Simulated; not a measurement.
# FeP: the cost of one run


### Step 1. Starting point

The structure is orthorhombic, space group Pnma (No. 62). The conventional cell has a = 5.187 Å, b = 3.093 Å, c = 5.793 Å, α = 90.00°, β = 90.00°, γ = 90.00°. Fe (site symmetry m) has 6 P at 2.26 to 2.35 Å as nearest neighbours. Around P (site symmetry m) lie 6 Fe at 2.26 to 2.35 Å.

As a file:

```cif
data_structure
_symmetry_space_group_name_H-M 'P 1'
_symmetry_Int_Tables_number 1
_cell_length_a 5.1870
_cell_length_b 3.0930
_cell_length_c 5.7930
_cell_angle_alpha 90.000
_cell_angle_beta 90.000
_cell_angle_gamma 90.000
_cell_volume 92.94
loop_
_atom_site_label
_atom_site_type_symbol
_atom_site_fract_x
_atom_site_fract_y
_atom_site_fract_z
_atom_site_occupancy
Fe1 Fe 0.99500 0.75000 0.20000 1
Fe2 Fe 0.00500 0.25000 0.80000 1
Fe3 Fe 0.50500 0.25000 0.70000 1
Fe4 Fe 0.49500 0.75000 0.30000 1
P1 P 0.81000 0.75000 0.57000 1
P2 P 0.19000 0.25000 0.43000 1
P3 P 0.69000 0.25000 0.07000 1
P4 P 0.31000 0.75000 0.93000 1
```

### Step 2. Relax cell and atoms

Contents of input.yaml:

```yaml
crystal:
  lattice:
    - [5.187, 0.0, 0.0]
    - [0.0, 3.093, 0.0]
    - [0.0, 0.0, 5.793]
  atoms:
    - { symbol: Fe, position: [0.995, 0.75, 0.2], spin: 2.5 }
    - { symbol: Fe, position: [0.005, 0.25, 0.8], spin: 2.5 }
    - { symbol: Fe, position: [0.505, 0.25, 0.7], spin: 2.5 }
    - { symbol: Fe, position: [0.495, 0.75, 0.3], spin: 2.5 }
    - { symbol: P, position: [0.81, 0.75, 0.57] }
    - { symbol: P, position: [0.19, 0.25, 0.43] }
    - { symbol: P, position: [0.69, 0.25, 0.07] }
    - { symbol: P, position: [0.31, 0.75, 0.93] }
basis:
  ecutwfc: 420
  ecutrho_ratio: 4
kpoints:
  mp_grid: { grid: [4, 6, 4] }
hamiltonian:
  xc: pbe
scf:
  occupations: { method: gaussian, width: 0.05 }
output:
  forces: true
  stress: true
  eigenvalues: true
  populations: true
magnetization:
  spin_polarized: true
relax:
  f_tol: 0.03
  max_steps: 60
  cell: { stress_tol: 0.3 }
```

Started as:

```
> dft run input.yaml --threads 4 --pin off --max-ram 10240MiB --backend cpu --events-out ev --progress --plain --runs-dir out
```

**Question.** How long does this run take on 4 threads of Arm Neoverse V1, shared host, and how much memory does it need?

About 55 s, with a peak of 0.65 GiB.
